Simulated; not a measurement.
# Al2O3: random displacements

This session takes Al2O3 and sets out to compute energies and forces of randomly disturbed cells.

Computed with an electronic-structure code (DFT PBE, scalar-relativistic, plane waves, PAW, unless a step's input says otherwise).

1 further run of the same task is left out (set aside as unsound or not needed). Runs told in other sessions of the task aren't counted.

## (1) The system as given

The structure is trigonal, space group R-3c (No. 167). Conventional cell: a = 4.809 Å, b = 4.809 Å, c = 13.123 Å, α = 90.00°, β = 90.00°, γ = 120.00°. Al (site symmetry 3) is surrounded by 6 O at 1.87 to 1.99 Å. O (site symmetry 2) has 4 Al at 1.87 to 1.99 Å in its first shell of neighbours.

Coordinates:

```
CELL_PARAMETERS angstrom
2.40435 1.38815 4.37448
-2.40435 1.38815 4.37448
0.00000 -2.77631 4.37448
ATOMIC_POSITIONS crystal
Al 0.85215 0.85215 0.85215
Al 0.64785 0.64785 0.64785
Al 0.14785 0.14785 0.14785
Al 0.35215 0.35215 0.35215
O 0.05618 0.44382 0.75000
O 0.75000 0.05618 0.44382
O 0.44382 0.75000 0.05618
O 0.94382 0.55618 0.25000
O 0.25000 0.94382 0.55618
O 0.55618 0.25000 0.94382
```

This cell was relaxed beforehand with the same method: volume 8.76 Å³/atom, gap on the mesh 5.85 eV.

## (2) The reference cell

Reference values: F = -5569.6089 eV; pressure 0.02 GPa; largest force 0.000 eV/Å; gap on the mesh 5.85 eV. It was computed beforehand with the settings of the runs below.

## (3) Next: random displacements

All atoms are moved at random with no net shift, in some cells together with a random strain.

## (4) Point rms move = 0.329 Å

Contents of input.yaml:

```yaml
crystal:
  lattice:
    - [2.4043544254, 1.3881546747, 4.3744828318]
    - [-2.4043544254, 1.3881546747, 4.3744828318]
    - [0.0, -2.7763093495, 4.3744828317]
  atoms:
    - { symbol: Al, position: [0.8164439873, 0.8467866782, 0.8735317387] }
    - { symbol: Al, position: [0.5625056538, 0.7017675152, 0.6152258499] }
    - { symbol: Al, position: [0.1425730979, 0.0762664244, 0.2245550833] }
    - { symbol: Al, position: [0.4342793867, 0.319966312, 0.3452242681] }
    - { symbol: O, position: [0.0511774927, 0.3952017151, 0.7610530277] }
    - { symbol: O, position: [0.7876766989, 0.13234664, 0.3144742429] }
    - { symbol: O, position: [0.4056942012, 0.698167438, 0.1229187591] }
    - { symbol: O, position: [0.9785426608, 0.6037190926, 0.2368002268] }
    - { symbol: O, position: [0.2671525018, 0.9416007446, 0.5804545163] }
    - { symbol: O, position: [0.553954319, 0.2841774401, 0.9257622873] }
basis:
  ecutwfc: 420
kpoints:
  mp_grid: { grid: [6, 6, 6] }
hamiltonian:
  xc: pbe
scf:
  occupations: { method: gaussian, width: 0.05 }
output:
  forces: true
  stress: true
  eigenvalues: true
  write_density: true
  write_potential: true
  elf: true
  volumetric_format: npy
```

Launch:

```sh
> dft run input.yaml --threads 2 --pin off --max-ram 5120MiB --backend cpu --events-out ev --progress --plain --runs-dir out
```

What it wrote:

```text
Warning: RAYON_NUM_THREADS=2 ignored (pool sized by the plan → 2); use --threads N
Engine: dft, aarch64-unknown-linux-gnu
Pseudopotentials: kind: paw
Pseudopotential: Al, paw, valence charge 3, recommended cutoff 420 eV (normal), Al.paw
Pseudopotential: O, paw, valence charge 6, recommended cutoff 420 eV (normal), O.paw
Functional definition: PBE
  parameter kappa = 0.804
  parameter beta = 0.06672455060314922
  exchange = pbe_x(kappa = kappa, mu = beta*pi^2/3)
  correlation = pbe_c(beta = beta)
Crystal: 10 atoms, lattice volume = 87.602 Å³
Basis set: ecut = 420 eV, 1707 PW (Γ), exchange–correlation on 72×72×72 points (8 copies of the dense FFT grid, shifted against one another)
Bands: 34, of which v1, the nominal top of the filled ones, is band 24 counted from 1 (23 counted from 0)
Symmetry: 1 space group operations
Space group: P1 (ITA 1), of the structure as read, at distance tolerance 4.4e-5 Å
k-points: 112 of 216 (time reversal used)
Non-local potential: Al, projectors of the file, l = 0: 2, l = 1: 2, l = 2: 1
Non-local potential: O, projectors of the file, l = 0: 2, l = 1: 2, l = 2: 1
PAW form: soft (Blöchl's): semilocal exchange-correlation on the pseudo side does not see the compensation charge
PAW one-centre angular grid: Al, 110 points (default); XC on 64 Gauss nodes
PAW one-centre angular grid: O, 110 points (default); XC on 64 Gauss nodes
Initial density: superposition of atomic densities (neutral atoms: chi_scale 0, normalization atom), corrected by the library's trained network
Initial wavefunctions: pseudopotential atomic-orbital guess
Functional: x = pbe(κ = 0.804, μ = 0.2195149727645171), c = pbe(β = 0.06672455060314922)
SCF iter   1: F=—  HF=-5555.247223 eV  |F-HF|=—  |Δ(HF+E_count)|=         —  Δρ=3.99e-3  dr2=8.04e-3  ethr=1.77e-3  ⟨swp⟩=6.5  Hψ=19759  notcnv=0  defer=90
preconditioner: auto → Resta (q_TF=auto, 2.468 Å⁻¹)  ε∞=4.1  [insulator: Δε(μ)=2.247 eV  Ē_g=15.616 eV  σ=0.050 eV  W_gap=1.00  n_scr=20 (ndim 8)  ℏωp=27.5 eV  f_vac=0.000  D(μ)=0.00/eV (n_scr^D=0)  ε∞_Penn≈4.1]
SCF iter   2: F=—  HF=-5555.247513 eV  |F-HF|=—  |Δ(HF+E_count)|=   2.91e-4  Δρ=2.19e-3  dr2=2.65e-3  ethr=1.68e-5  ⟨swp⟩=2.3  Hψ=6269  notcnv=0  defer=233
SCF iter   3: F=—  HF=-5555.248049 eV  |F-HF|=—  |Δ(HF+E_count)|=   5.35e-4  Δρ=3.93e-4  dr2=8.25e-5  ethr=5.53e-6  ⟨swp⟩=2.0  Hψ=5436  notcnv=0  defer=233
SCF iter   4: F=—  HF=-5555.248046 eV  |F-HF|=—  |Δ(HF+E_count)|=   2.73e-6  Δρ=1.01e-4  dr2=9.97e-6  ethr=1.72e-7  ⟨swp⟩=2.8  Hψ=6098  notcnv=0  defer=233
SCF iter   5: F=—  HF=-5555.248046 eV  |F-HF|=—  |Δ(HF+E_count)|=   4.20e-7  Δρ=2.61e-5  dr2=5.69e-7  ethr=2.08e-8  ⟨swp⟩=2.9  Hψ=6714  notcnv=0  defer=233
SCF iter   6: F=-5555.248046 eV  HF=-5555.248046 eV  |F-HF|=7.59e-9  |Δ(HF+E_count)|=   4.31e-8  Δρ=7.10e-6  dr2=3.84e-8  ethr=2.08e-10  ⟨swp⟩=14.6  Hψ=28875  notcnv=0
SCF 1 converged in 6 iterations: F = -5555.248046 eV  dr2 = 3.84e-8
SCF converged after 6 iterations
Free energy (F): -5555.248046 eV
Harris-Foulkes:  -5555.248046 eV  (|F-HF|=7.59e-9)
Internal energy: -5555.248046 eV  (E = F + TS)
E sigma→0 (E₀):  -5555.248046 eV
Fermi energy:    10.060253 eV
--- Per-component energies (eV) ---
  E_band       = 55.945988
  E_kinetic    = 1192.796732
  E_local      = -2111.441240  (includes V_loc(G=0)·N_el)
  E_nonlocal   = 334.769256
  E_hartree    = 787.271035
  E_xc         = -614.073255
  E_vxc        = -697.094121  (∫ρ·V_xc dr)
  E_paw        = -2826.056306  (= ΣΔE_a)
  E_vpaw       = -237.645985  (= ΣTr[D̂ρ^β])
  E_aug_tail   = 0.015086  (compensation charges beyond the density's cutoff)
  E_ewald      = -2318.529355
  E_smearing   = -0.000000  (= −TS)
  E_closure    = -0.000000  (closes the sum)
  Σ components = -5555.248046   (vs F -5555.248046, Δ=0.00e0)
--- Forces (eV/Å), atoms counted from 1 ---
  atom   1  Al     2.06666466    -1.90462075     1.57603029
  atom   2  Al    29.93362427    -1.47025888     8.12370111
  atom   3  Al     4.10932434     8.25905368     5.18741744
  atom   4  Al   -11.47848069    -6.29478286    -7.86425661
  atom   5  O     -0.67900481     2.00510285     3.44211295
  atom   6  O      5.64430809    -7.08108055     1.15665561
  atom   7  O     -4.12646340     8.11689502     6.23791422
  atom   8  O     -2.62175873    -1.77957988    -4.51494384
  atom   9  O    -24.74620986     1.43355881    -9.89153898
  atom  10  O      1.89799612    -1.28431404    -3.45310985
  max |Σ_I F_I| component: 2.66e-5 eV/Å
--- Stress (GPa, compression-positive) ---
      102.159737       3.504343      39.672964
        3.504363      20.100568      16.000290
       39.672964      16.000276      27.194673
  P = ⅓ Tr σ = 49.8183 GPa (498.183 kbar)
--- Band table (eV; the first three rows and the last of 112) ---
  k-point 0: bands = ["-12.4350", "-11.1456", "-10.0025", "-8.9224", "-7.6608", "-7.0481", "0.0190", "1.3550", "1.7705", "2.1036", "2.4927", "2.8196", "3.2901", "3.6512", "4.0492", "4.8422", "6.0784", "6.3050", "6.7795", "6.9447", "7.8166", "8.0930", "8.6057", "8.9364", "11.1804", "14.5908", "15.5340", "16.4078", "16.7629", "17.4047", "17.7215", "18.1292", "19.0569", "19.6982"]
  k-point 1: bands = ["-12.3537", "-11.1760", "-10.0371", "-8.9473", "-7.7029", "-7.0923", "0.0674", "1.2972", "1.6577", "2.0058", "2.5068", "2.9664", "3.6166", "3.8968", "4.3617", "4.9492", "5.9417", "6.1008", "6.6301", "6.8068", "7.7100", "7.8317", "8.4382", "8.9379", "11.7626", "14.6133", "15.4052", "16.4112", "16.6493", "17.3434", "17.8239", "18.1812", "18.9989", "19.9780"]
  k-point 2: bands = ["-12.1605", "-11.2624", "-10.1093", "-8.9994", "-7.8068", "-7.1617", "0.1479", "1.1177", "1.8722", "2.0186", "2.5511", "3.1211", "3.9111", "4.1747", "4.7065", "5.0926", "5.6754", "5.9522", "6.3119", "6.6164", "7.6034", "7.7310", "8.4190", "8.7822", "12.3492", "14.5550", "15.2604", "16.0507", "16.8205", "17.6103", "17.8981", "18.1771", "18.9591", "20.0645"]
  k-point 111: bands = ["-12.0556", "-11.4651", "-9.9956", "-9.1424", "-7.6850", "-7.2047", "0.7810", "0.9619", "2.0578", "2.6254", "2.8924", "3.2378", "3.4350", "3.8821", "4.3249", "4.7499", "5.5366", "5.7543", "6.2003", "6.8825", "7.4788", "7.5917", "7.8932", "8.4363", "12.8261", "13.6208", "15.3014", "16.0460", "17.0520", "17.5757", "18.2605", "18.5746", "18.9480", "20.4986"]
```

Wall time 18 s (2 threads of Arm Neoverse V2, shared host); peak memory 0.5 GiB.

Density in a lattice plane of the grid's cell (edges 5.18 and 5.18 Å, at 0.698 of the third edge), which holds Al and O.

Values in e/Å³, 12 rows by 12 columns:
```
0.19 0.18 0.14 0.10 0.14 0.34 0.60 0.48 0.27 0.18 0.12 0.12
0.15 0.13 0.14 0.17 0.17 0.16 0.20 0.21 0.18 0.18 0.20 0.17
0.21 0.14 0.15 0.26 0.35 0.19 0.09 0.12 0.14 0.16 0.22 0.26
0.23 0.16 0.13 0.23 0.45 0.32 0.07 0.07 0.10 0.14 0.17 0.24
0.18 0.15 0.10 0.13 0.27 0.38 0.12 0.06 0.09 0.13 0.13 0.15
0.10 0.11 0.10 0.09 0.11 0.19 0.20 0.10 0.13 0.21 0.16 0.11
0.11 0.09 0.13 0.15 0.12 0.10 0.12 0.15 0.26 0.45 0.46 0.25
0.41 0.14 0.22 0.48 0.48 0.24 0.11 0.11 0.23 0.61 1.33 1.25
2.05 0.40 0.31 1.24 2.56 1.42 0.35 0.13 0.16 0.47 1.83 3.85
3.83 1.04 0.31 1.25 5.50 5.93 1.69 0.33 0.16 0.28 0.96 3.23
1.75 1.02 0.30 0.44 2.97 6.76 4.16 0.82 0.24 0.18 0.38 1.00
0.48 0.42 0.21 0.14 0.50 1.91 2.51 0.97 0.33 0.15 0.14 0.31
```
Columns run along the first of these edges and rows up along the second, over one cell in 12 and 12 even steps from the bottom left corner. Atoms in the plane (fractional): Al at (0.56, 0.62), O at (0.41, 0.12).

ELF in the same plane.

Values, 12 rows by 12 columns:
```
0.25 0.22 0.08 0.04 0.09 0.51 0.73 0.62 0.38 0.19 0.07 0.06
0.16 0.11 0.10 0.15 0.12 0.09 0.33 0.36 0.21 0.22 0.35 0.33
0.50 0.18 0.14 0.36 0.42 0.07 0.02 0.11 0.19 0.24 0.43 0.63
0.54 0.29 0.11 0.31 0.59 0.26 0.01 0.01 0.07 0.22 0.30 0.47
0.30 0.26 0.10 0.13 0.43 0.52 0.01 0.02 0.01 0.12 0.14 0.20
0.07 0.10 0.08 0.06 0.11 0.32 0.18 0.01 0.06 0.31 0.18 0.06
0.06 0.04 0.09 0.16 0.11 0.08 0.12 0.14 0.49 0.76 0.67 0.32
0.50 0.06 0.24 0.58 0.59 0.33 0.10 0.12 0.41 0.74 0.82 0.79
0.83 0.38 0.22 0.77 0.78 0.75 0.50 0.14 0.23 0.61 0.77 0.75
0.81 0.75 0.14 0.69 0.65 0.50 0.79 0.51 0.18 0.44 0.75 0.76
0.84 0.80 0.27 0.35 0.80 0.44 0.71 0.77 0.40 0.21 0.63 0.82
0.73 0.62 0.26 0.07 0.58 0.83 0.80 0.78 0.56 0.15 0.11 0.58
```
Columns run along the first of these edges and rows up along the second, over one cell in 12 and 12 even steps from the bottom left corner. Atoms in the plane (fractional): Al at (0.56, 0.62), O at (0.41, 0.12).

Both are smooth fields of the valence electrons: close to the nuclei they are not physical.

Maxima of ELF outside the ion cores: 0.88 beside O, off the lines to its neighbours, 0.6 Å from O; 0.87 on the O–Al line, 0.7 Å from O; 0.86 in the shell around O, 0.6 Å from O.

(Part 1 of 2 ends here.)
